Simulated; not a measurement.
# AlSn: energies, forces and stress near the listed structure

A set of self-consistent runs on AlSn under random distortions, further strains and shifts, distortions that keep the symmetry, other functionals, to map its energy surface near the listed cell.

Method: DFT PBEsol, scalar-relativistic, plane waves, PAW.

## (1) The starting structure

It takes space group P-6m2 (No. 187, hexagonal). Conventional cell: a = 4.198 Å, b = 4.198 Å, c = 3.307 Å, α = 90.00°, β = 90.00°, γ = 120.00°. Al (site symmetry -6m2) is surrounded by 6 Sn at 2.93 Å and 2 Al at 3.31 Å. Sn (site symmetry -6m2) has 6 Al at 2.93 Å and 2 Sn at 3.31 Å as nearest neighbours.

As a file:

```cif
data_structure
_symmetry_space_group_name_H-M 'P 1'
_symmetry_Int_Tables_number 1
_cell_length_a 4.1981
_cell_length_b 4.1981
_cell_length_c 3.3068
_cell_angle_alpha 90.000
_cell_angle_beta 90.000
_cell_angle_gamma 120.000
_cell_volume 50.47
loop_
_atom_site_label
_atom_site_type_symbol
_atom_site_fract_x
_atom_site_fract_y
_atom_site_fract_z
_atom_site_occupancy
Al1 Al 0.00000 0.00000 0.00000 1
Sn1 Sn 0.33333 0.66667 0.50000 1
```

The structure comes from the Materials Project (structure only).

## (2) A change within the space group

What differs from the listed cell: strain xx, yy, zz, yz, xz, xy = +3.1, +3.1, -2.9, +0.0, +0.0, +0.0 %.

Contents of input.yaml:

```yaml
crystal:
  lattice:
    - [4.3262737801, 0.0, 0.0]
    - [-2.16313689, 3.7466629973, 0.0]
    - [0.0, 0.0, 3.2093942189]
  atoms:
    - { symbol: Al, position: [0.0, 0.0, 0.0] }
    - { symbol: Sn, position: [0.33333333, 0.66666667, 0.5] }
basis:
  ecutwfc: 420
kpoints:
  mp_grid: { grid: [12, 12, 12] }
hamiltonian:
  xc: pbesol
scf:
  occupations: { method: gaussian, width: 0.1 }
output:
  forces: true
  stress: true
  eigenvalues: true
```

Command:

```sh
dft run input.yaml --threads 1 --pin off --max-ram 1331MiB --backend cpu --events-out ev --progress --plain --runs-dir out
```

Output:

```text
Warning: RAYON_NUM_THREADS=1 ignored (pool sized by the plan → 1); use --threads N
Engine: dft, x86_64-unknown-linux-gnu
Pseudopotentials: kind: paw
Pseudopotential: Al, paw, valence charge 3, recommended cutoff 420 eV (normal), Al.paw
Pseudopotential: Sn, paw, valence charge 14, recommended cutoff 420 eV (normal), Sn.paw
Functional definition: PBEsol
  exchange = pbesol_x
  correlation = pbesol_c
Crystal: 2 atoms, lattice volume = 52.021 Å³
Basis set: ecut = 420 eV, 1013 PW (Γ), exchange–correlation on 60×60×48 points (8 copies of the dense FFT grid, shifted against one another)
Bands: 13, of which v1, the nominal top of the filled ones, is band 9 counted from 1 (8 counted from 0)
Symmetry: 12 space group operations
Space group: P-6m2 (ITA 187), of the structure as read, at distance tolerance 3.7e-5 Å
k-points: 133 of 1728 (time reversal used)
Non-local potential: Al, projectors of the file, l = 0: 2, l = 1: 2, l = 2: 1
Non-local potential: Sn, projectors of the file, l = 0: 2, l = 1: 2, l = 2: 2, l = 3: 2
PAW form: soft (Blöchl's): semilocal exchange-correlation on the pseudo side does not see the compensation charge
PAW frozen core: Al, regenerated for the run's functional, and the local potential with it (the file was generated under x = pbe(κ = 0.804, μ = 0.2195149727645171), c = pbe(β = 0.06672455060314922))
PAW frozen core: Sn, regenerated for the run's functional, and the local potential with it (the file was generated under x = pbe(κ = 0.804, μ = 0.2195149727645171), c = pbe(β = 0.06672455060314922))
PAW one-centre angular grid: Al, 110 points (default); XC on 64 Gauss nodes
PAW one-centre angular grid: Sn, 590 points (default); XC on 64 Gauss nodes
Initial density: superposition of atomic densities (neutral atoms: chi_scale 0, normalization atom), corrected by the library's trained network
Initial wavefunctions: pseudopotential atomic-orbital guess
Functional: x = pbesol(κ = 0.804, μ = 0.12345679012345678), c = pbesol(β = 0.046)
SCF iter   1: F=—  HF=-6473.913574 eV  |F-HF|=—  |Δ(HF+E_count)|=         —  Δρ=2.29e-3  dr2=3.86e-3  ethr=1.77e-3  ⟨swp⟩=5.7  Hψ=10737  notcnv=0
preconditioner: auto → none  [metal: Δε(μ)=0.089 eV  Ē_g=8.186 eV  σ=0.100 eV  W_gap=0.42  n_scr=8 (ndim 8)  ℏωp=13.6 eV  f_vac=0.000  D(μ)=0.77/eV (n_scr^D=0)  sad-step TF]
SCF iter   2: F=—  HF=-6473.911988 eV  |F-HF|=—  |Δ(HF+E_count)|=   1.59e-3  Δρ=1.45e-3  dr2=1.51e-3  ethr=2.27e-5  ⟨swp⟩=1.2  Hψ=2818  notcnv=0
SCF iter   3: F=—  HF=-6473.911611 eV  |F-HF|=—  |Δ(HF+E_count)|=   3.77e-4  Δρ=7.28e-4  dr2=2.03e-4  ethr=8.90e-6  ⟨swp⟩=2.0  Hψ=2789  notcnv=0
SCF iter   4: F=—  HF=-6473.911497 eV  |F-HF|=—  |Δ(HF+E_count)|=   1.14e-4  Δρ=2.90e-4  dr2=2.36e-5  ethr=1.19e-6  ⟨swp⟩=2.2  Hψ=2561  notcnv=0
SCF iter   5: F=—  HF=-6473.911477 eV  |F-HF|=—  |Δ(HF+E_count)|=   2.07e-5  Δρ=1.20e-4  dr2=5.47e-6  ethr=1.39e-7  ⟨swp⟩=2.0  Hψ=2790  notcnv=0
SCF iter   6: F=—  HF=-6473.911473 eV  |F-HF|=—  |Δ(HF+E_count)|=   3.14e-6  Δρ=3.66e-5  dr2=5.34e-7  ethr=3.22e-8  ⟨swp⟩=2.0  Hψ=2336  notcnv=0
SCF iter   7: F=-6473.911473 eV  HF=-6473.911473 eV  |F-HF|=1.52e-8  |Δ(HF+E_count)|=   3.16e-7  Δρ=6.26e-6  dr2=1.19e-8  ethr=5.88e-10  ⟨swp⟩=6.9  Hψ=8215  notcnv=0
SCF 1 converged in 7 iterations: F = -6473.911473 eV  dr2 = 1.19e-8
SCF converged after 7 iterations
Free energy (F): -6473.911473 eV
Harris-Foulkes:  -6473.911473 eV  (|F-HF|=1.52e-8)
Internal energy: -6473.907439 eV  (E = F + TS)
E sigma→0 (E₀):  -6473.909456 eV
Entropy (-TS):   -0.004034 eV (-2.017 meV/atom)
Fermi energy:    7.529383 eV
--- Per-component energies (eV) ---
  E_band       = -115.020510
  E_kinetic    = 207.345055
  E_local      = -1179.095340  (includes V_loc(G=0)·N_el)
  E_nonlocal   = -19.964207
  E_hartree    = 679.689716
  E_xc         = -417.229537
  E_vxc        = -124.264064  (∫ρ·V_xc dr)
  E_paw        = -4519.760894  (= ΣΔE_a)
  E_vpaw       = -358.425949  (= ΣTr[D̂ρ^β])
  E_aug_tail   = -0.000003  (compensation charges beyond the density's cutoff)
  E_ewald      = -1225.196208
  E_core_change = 0.303979  (= ΣΔE_core)
  E_smearing   = -0.004034  (= −TS)
  E_closure    = 0.000000  (closes the sum)
  Σ components = -6473.911473   (vs F -6473.911473, Δ=0.00e0)
--- Forces (eV/Å), atoms counted from 1 ---
  atom   1  Al     0.00000000    -0.00000000     0.00000000
  atom   2  Sn    -0.00000000     0.00000000     0.00000000
  max |Σ_I F_I| component: 3.70e-17 eV/Å
--- Stress (GPa, compression-positive) ---
       -3.043240      -0.000000       0.000000
        0.000000      -3.043240       0.000000
        0.000000       0.000000      -2.353112
  P = ⅓ Tr σ = -2.8132 GPa (-28.132 kbar)
--- Band table (eV; the first three rows and the last of 133) ---
  k-point 0: bands = ["-13.8877", "-13.7309", "-13.7309", "-13.7140", "-13.7140", "-2.9035", "6.8266", "6.8266", "7.3445", "10.2054", "10.2054", "10.9865", "12.8185"]
  k-point 1: bands = ["-13.8722", "-13.7303", "-13.7303", "-13.7197", "-13.7197", "-2.8000", "6.9356", "6.9356", "7.4097", "9.7106", "10.2907", "10.2907", "13.0680"]
  k-point 2: bands = ["-13.8298", "-13.7357", "-13.7357", "-13.7281", "-13.7281", "-2.4890", "7.2591", "7.2591", "7.2829", "8.1485", "10.5413", "10.5413", "13.3589"]
  k-point 132: bands = ["-13.8070", "-13.8048", "-13.7151", "-13.7115", "-13.6450", "2.1998", "3.8307", "4.4747", "4.9821", "6.8019", "7.8391", "14.5975", "14.8918"]
```

Run time: 4.1 s. Hardware: 1 thread of an x86-64 CPU, shared host; peak memory 0.42 GiB.

## (3) A distortion of lower symmetry

The change: strain xx, yy, zz, yz, xz, xy = -3.9, +3.0, +6.5, +1.4, +2.4, -6.0 %; atoms moved by 0.25 Å root mean square, at most 0.25 Å.

Contents of input.yaml:

```yaml
crystal:
  lattice:
    - [4.0324903492, -0.2518863369, 0.1004186863]
    - [-2.2343851412, 3.8700611995, -7.942e-07]
    - [0.0790997802, 0.0456675571, 3.5220896712]
  atoms:
    - { symbol: Al, position: [0.0376615496, 0.0188307748, -0.0632532489] }
    - { symbol: Sn, position: [0.2956717804, 0.6478358952, 0.5632532489] }
basis:
  ecutwfc: 420
kpoints:
  mp_grid: { grid: [12, 12, 10] }
hamiltonian:
  xc: pbesol
scf:
  occupations: { method: gaussian, width: 0.1 }
output:
  forces: true
  stress: true
  eigenvalues: true
```

Command:

```sh
dft run input.yaml --threads 1 --pin off --max-ram 1331MiB --backend cpu --events-out ev --progress --plain --runs-dir out
```

Output:

```text
Warning: the atoms were moved onto the symmetric positions of the space group found under crystal.symmetry.tolerance 1.0e-5 (fractional; no operation is sought that the atoms, as they stand in a round, miss by more than twice it, and no atom is moved by as much as it), and the run uses the moved positions. Before a round's move an operation carried an atom to 2.23e-8 Å from where it should land, the largest such distance. Atom 1 (counting from 0) moved farthest, by 2.23e-8 Å; the longest move in fractions of the cell, of whichever atom, is 5.0e-4 of the tolerance, in 1 round. To run the atoms as typed, lower crystal.symmetry.tolerance until the operations that they miss are no longer found, or set crystal.symmetry.detect: false (a key that needs symmetry detection or time reversal refuses this as the deck is read). The positions used, in the order of the run's atom list: position: [0.0376615496, 0.0188307748, -0.0632532489]; position: [0.2956717804, 0.6478358902, 0.5632532489]; The lattice was moved too: crystal.lattice misses the space group found at crystal.symmetry.tolerance 1.0e-5 in a digit that the deck types, which is why this is a warning: making the lattice exact moves one of its numbers by a whole unit of that number's last typed decimal, or more. The operation that it misses by the most changes a squared length by the fraction 3.61e-6. The run uses the lattice that is a stretch of the typed one, with no rotation, onto the one that keeps every operation to a double's rounding (on a very oblique basis the stretch itself rounds by more); the deck's lattice vector that moved farthest moved by 4.03e-6 Å. To run the lattice as typed, set crystal.symmetry.tolerance under 3.60e-6, the least fraction by which an operation that the lattice misses changes a squared length (the same key also sets how far an atom may lie from its image, so lowering it can lose operations that the atoms keep only within it), or set crystal.symmetry.detect: false, as for the atoms. crystal.lattice made exact, in Å and degrees: [[4.032487134148754, -0.25188472887702257, 0.10041831674037585], [-2.234381711210063, 3.8700631798074485, -5.508032944980003e-8], [0.07909944845384977, 0.04566813170185452, 3.5220896712000465]]. Pasted over the deck's crystal.lattice, beside positions in fractional coordinates, it runs the same cell (given as lengths and angles, that cell in the form's own orientation, a rigid turn of the misfit's size from the one run here, for which a checkpoint.post_process_only pass over this run's state can be refused: where this run relaxes nothing, give such a pass this deck's own crystal.lattice, as typed; behind a relaxation, as crystal.lattice, the state's own cell, identity.cell in its checkpoint.json), and a matrix so pasted ends this notice, except on a very skew basis of the lattice, where the rounding of the pasted numbers themselves can read as a misfit: the cell is then moved again, and that move is told again. The lattice as run is in this notice's lattice.as_run_ang field (Run.prep()["deck_notices"] in Python, the deck_notice line of an events file, deck_notices of dft run --dry-run=json, or deck_notices in record.json in the deck's checkpoint.write directory).
Warning: RAYON_NUM_THREADS=1 ignored (pool sized by the plan → 1); use --threads N
Engine: dft, x86_64-unknown-linux-gnu
Pseudopotentials: kind: paw
Pseudopotential: Al, paw, valence charge 3, recommended cutoff 420 eV (normal), Al.paw
Pseudopotential: Sn, paw, valence charge 14, recommended cutoff 420 eV (normal), Sn.paw
Functional definition: PBEsol
  exchange = pbesol_x
  correlation = pbesol_c
Crystal: 2 atoms, lattice volume = 52.942 Å³
Basis set: ecut = 420 eV, 1035 PW (Γ), exchange–correlation on 60×60×48 points (8 copies of the dense FFT grid, shifted against one another)
Bands: 13, of which v1, the nominal top of the filled ones, is band 9 counted from 1 (8 counted from 0)
Symmetry: 2 space group operations
Space group: Cm (ITA 8), of the structure as read, at distance tolerance 3.8e-5 Å
k-points: 398 of 1440 (time reversal used)
Non-local potential: Al, projectors of the file, l = 0: 2, l = 1: 2, l = 2: 1
Non-local potential: Sn, projectors of the file, l = 0: 2, l = 1: 2, l = 2: 2, l = 3: 2
PAW form: soft (Blöchl's): semilocal exchange-correlation on the pseudo side does not see the compensation charge
PAW frozen core: Al, regenerated for the run's functional, and the local potential with it (the file was generated under x = pbe(κ = 0.804, μ = 0.2195149727645171), c = pbe(β = 0.06672455060314922))
PAW frozen core: Sn, regenerated for the run's functional, and the local potential with it (the file was generated under x = pbe(κ = 0.804, μ = 0.2195149727645171), c = pbe(β = 0.06672455060314922))
PAW one-centre angular grid: Al, 110 points (default); XC on 64 Gauss nodes
PAW one-centre angular grid: Sn, 590 points (default); XC on 64 Gauss nodes
Initial density: superposition of atomic densities (neutral atoms: chi_scale 0, normalization atom), corrected by the library's trained network
Initial wavefunctions: pseudopotential atomic-orbital guess
Functional: x = pbesol(κ = 0.804, μ = 0.12345679012345678), c = pbesol(β = 0.046)
SCF iter   1: F=—  HF=-6473.669941 eV  |F-HF|=—  |Δ(HF+E_count)|=         —  Δρ=2.21e-3  dr2=2.67e-3  ethr=1.77e-3  ⟨swp⟩=5.9  Hψ=32927  notcnv=0
preconditioner: auto → none  [metal: Δε(μ)=0.015 eV  Ē_g=8.065 eV  σ=0.100 eV  W_gap=0.08  n_scr=8 (ndim 8)  ℏωp=13.5 eV  f_vac=0.000  D(μ)=1.00/eV (n_scr^D=6)  sad-step TF]
SCF iter   2: F=—  HF=-6473.668683 eV  |F-HF|=—  |Δ(HF+E_count)|=   1.26e-3  Δρ=1.49e-3  dr2=1.11e-3  ethr=1.57e-5  ⟨swp⟩=1.5  Hψ=9075  notcnv=0
SCF iter   3: F=—  HF=-6473.668716 eV  |F-HF|=—  |Δ(HF+E_count)|=   3.32e-5  Δρ=1.09e-3  dr2=5.44e-4  ethr=6.51e-6  ⟨swp⟩=2.0  Hψ=8409  notcnv=0
SCF iter   4: F=—  HF=-6473.668435 eV  |F-HF|=—  |Δ(HF+E_count)|=   2.81e-4  Δρ=4.70e-4  dr2=8.17e-5  ethr=3.20e-6  ⟨swp⟩=2.0  Hψ=7027  notcnv=0
SCF iter   5: F=—  HF=-6473.668423 eV  |F-HF|=—  |Δ(HF+E_count)|=   1.22e-5  Δρ=3.44e-4  dr2=4.94e-5  ethr=4.81e-7  ⟨swp⟩=2.0  Hψ=8417  notcnv=0
SCF iter   6: F=—  HF=-6473.668400 eV  |F-HF|=—  |Δ(HF+E_count)|=   2.35e-5  Δρ=1.71e-4  dr2=1.25e-5  ethr=2.91e-7  ⟨swp⟩=2.4  Hψ=7858  notcnv=0
SCF iter   7: F=—  HF=-6473.668393 eV  |F-HF|=—  |Δ(HF+E_count)|=   6.26e-6  Δρ=7.01e-5  dr2=2.05e-6  ethr=7.35e-8  ⟨swp⟩=2.0  Hψ=7012  notcnv=0
SCF iter   8: F=-6473.668392 eV  HF=-6473.668392 eV  |F-HF|=3.75e-8  |Δ(HF+E_count)|=   1.15e-6  Δρ=1.03e-5  dr2=2.99e-8  ethr=5.88e-10  ⟨swp⟩=5.4  Hψ=25222  notcnv=0
SCF 1 converged in 8 iterations: F = -6473.668392 eV  dr2 = 2.99e-8
SCF converged after 8 iterations
Free energy (F): -6473.668392 eV
Harris-Foulkes:  -6473.668392 eV  (|F-HF|=3.75e-8)
Internal energy: -6473.663349 eV  (E = F + TS)
E sigma→0 (E₀):  -6473.665870 eV
Entropy (-TS):   -0.005043 eV (-2.522 meV/atom)
Fermi energy:    7.167926 eV
--- Per-component energies (eV) ---
  E_band       = -118.354934
  E_kinetic    = 206.902435
  E_local      = -1168.329957  (includes V_loc(G=0)·N_el)
  E_nonlocal   = -19.837325
  E_hartree    = 672.451475
  E_xc         = -416.997305
  E_vxc        = -123.922873  (∫ρ·V_xc dr)
  E_paw        = -4519.555339  (= ΣΔE_a)
  E_vpaw       = -358.076912  (= ΣTr[D̂ρ^β])
  E_aug_tail   = -0.000003  (compensation charges beyond the density's cutoff)
  E_ewald      = -1228.601308
  E_core_change = 0.303979  (= ΣΔE_core)
  E_smearing   = -0.005043  (= −TS)
  E_closure    = 0.000000  (closes the sum)
  Σ components = -6473.668392   (vs F -6473.668392, Δ=0.00e0)
--- Forces (eV/Å), atoms counted from 1 ---
  atom   1  Al    -0.29136941    -0.16822217     0.53527387
  atom   2  Sn     0.29137022     0.16822264    -0.53528109
  max |Σ_I F_I| component: 7.21e-6 eV/Å
--- Stress (GPa, compression-positive) ---
       -0.790209      -0.590809      -0.301999
       -0.590809      -0.108002      -0.174360
       -0.301999      -0.174359      -6.184154
  P = ⅓ Tr σ = -2.3608 GPa (-23.608 kbar)
--- Band table (eV; the first three rows and the last of 398) ---
  k-point 0: bands = ["-14.0480", "-13.9870", "-13.9815", "-13.9593", "-13.9574", "-2.9153", "6.6648", "7.7744", "8.2054", "9.0469", "10.6229", "11.0163", "11.3799"]
  k-point 1: bands = ["-14.0389", "-13.9889", "-13.9828", "-13.9609", "-13.9580", "-2.7977", "6.7787", "7.0625", "8.2427", "8.6271", "10.7219", "11.3574", "12.5194"]
  k-point 2: bands = ["-14.0153", "-13.9946", "-13.9875", "-13.9638", "-13.9586", "-2.4482", "5.3092", "7.1099", "8.5046", "8.8935", "11.0081", "11.5881", "13.8978"]
  k-point 397: bands = ["-14.0276", "-14.0105", "-13.9699", "-13.9340", "-13.9327", "1.2374", "3.7820", "4.1565", "5.7955", "6.8501", "9.2606", "9.5229", "10.2957"]
```

Wall time 13 s (1 thread, shared host); peak memory 0.61 GiB.

Sizes of the forces (eV/Å): Al1 0.63, Sn2 0.63.

[end of part 1 of 2]
